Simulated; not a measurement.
# LiNO3: lattice vibrations and screening, part 2 of 4

This session takes LiNO3 and sets out to find the equilibrium cell, relax to small forces and stress, compute the phonons at Γ and, if it has a gap, its response to an electric field and read the electric field gradients at the nuclei.

DFT PBEsol, scalar-relativistic, plane waves, PAW. Earlier steps stand in the parts before.

**4. Tight relaxation for the response runs**

Response functions are second derivatives at a minimum, so forces and stress are first brought close to zero on the mesh and occupations that the response runs use.

File input.yaml:

```yaml
crystal:
  lattice:
    - [2.3457241205, 1.3543044524, 4.9843635273]
    - [-2.3457241205, 1.3543044524, 4.9843635273]
    - [0.0, -2.7086089049, 4.9843635273]
  atoms:
    - { symbol: Li, position: [0.0, 0.0, 0.0] }
    - { symbol: Li, position: [0.5, 0.5, 0.5] }
    - { symbol: "N", position: [0.25, 0.25, 0.25] }
    - { symbol: "N", position: [0.75, 0.75, 0.75] }
    - { symbol: O, position: [0.5172244785, 0.9827755215, 0.25] }
    - { symbol: O, position: [0.25, 0.5172244785, 0.9827755215] }
    - { symbol: O, position: [0.9827755215, 0.25, 0.5172244785] }
    - { symbol: O, position: [0.4827755215, 0.0172244785, 0.75] }
    - { symbol: O, position: [0.75, 0.4827755215, 0.0172244785] }
    - { symbol: O, position: [0.0172244785, 0.75, 0.4827755215] }
basis:
  ecutwfc: 420
kpoints:
  mp_grid: { grid: [6, 6, 6] }
hamiltonian:
  xc: pbesol
scf:
  occupations: { method: fixed }
output:
  forces: true
  stress: true
  eigenvalues: true
relax:
  adjacent_minimum: "off"
  f_tol: 0.001
  max_steps: 60
  cell: { stress_tol: 0.01 }
```

Started as:

```bash
dft run input.yaml --threads 4 --pin off --max-ram 10240MiB --backend cpu --events-out ev --progress --plain --runs-dir out
```

The log of the run, cut to the lines that bear on the results:

```text
Warning: RAYON_NUM_THREADS=4 ignored (pool sized by the plan → 4); use --threads N
[...]
Pseudopotentials: kind: paw
Pseudopotential: Li, paw, valence charge 3, recommended cutoff 420 eV (normal), Li.paw
Pseudopotential: N, paw, valence charge 5, recommended cutoff 420 eV (normal), N.paw
Pseudopotential: O, paw, valence charge 6, recommended cutoff 420 eV (normal), O.paw
Functional definition: PBEsol
[...]
Crystal: 10 atoms, lattice volume = 95.007 Å³
[...]
    - { symbol: O, position: [0.5172289187423866, 0.9827710812576134, 0.2500000000000001] }
    - { symbol: O, position: [0.25, 0.5172289187423865, 0.9827710812576134] }
    - { symbol: O, position: [0.9827710812576134, 0.25000000000000006, 0.5172289187423866] }
    - { symbol: O, position: [0.48277108125761337, 0.017228918742386634, 0.75] }
    - { symbol: O, position: [0.75, 0.4827710812576134, 0.01722891874238669] }
    - { symbol: O, position: [0.017228918742386634, 0.7499999999999999, 0.4827710812576134] }
```

Run time: 12 s. Hardware: 4 threads of Intel Xeon at 2.70GHz, shared host; peak memory 0.5 GiB.

The steps of the relaxation:

| step | energy from step 1 (eV/cell) | largest force component (eV/Å) | pressure (GPa) | volume (Å³) |
| --- | --- | --- | --- | --- |
| 1 | 0.0000 | 0.0001 | 0.00 | 95.01 |
| 2 | 0.0000 | 0.0002 | 0.00 | 95.01 |
| 3 | 0.0001 | 0.0000 | 0.00 | 95.01 |
| 4 | 0.0001 | 0.0000 | 0.00 | 95.01 |

Step 1 is the start. Steps 2, 4 each repeat the geometry before them on a plane-wave basis chosen anew, so the energy can jump there without any move.

Lengths and angles in the start's conventional setting:

|  | before | after | change |
| --- | --- | --- | --- |
| a (Å) | 4.691 | 4.691 | 0.0 % |
| b (Å) | 4.691 | 4.691 | 0.0 % |
| c (Å) | 14.953 | 14.955 | 0.0 % |
| volume (Å³/atom) | 9.50 | 9.50 | 0.0 % |
| shortest distance (Å) | 1.254 | 1.254 | 0.0 % |
| space group (0.01 Å) | R-3c | R-3c | same |

The run keeps the 12 symmetry operations of the start, so it could not have lowered the symmetry.

(Part 2 of 4 ends here.)
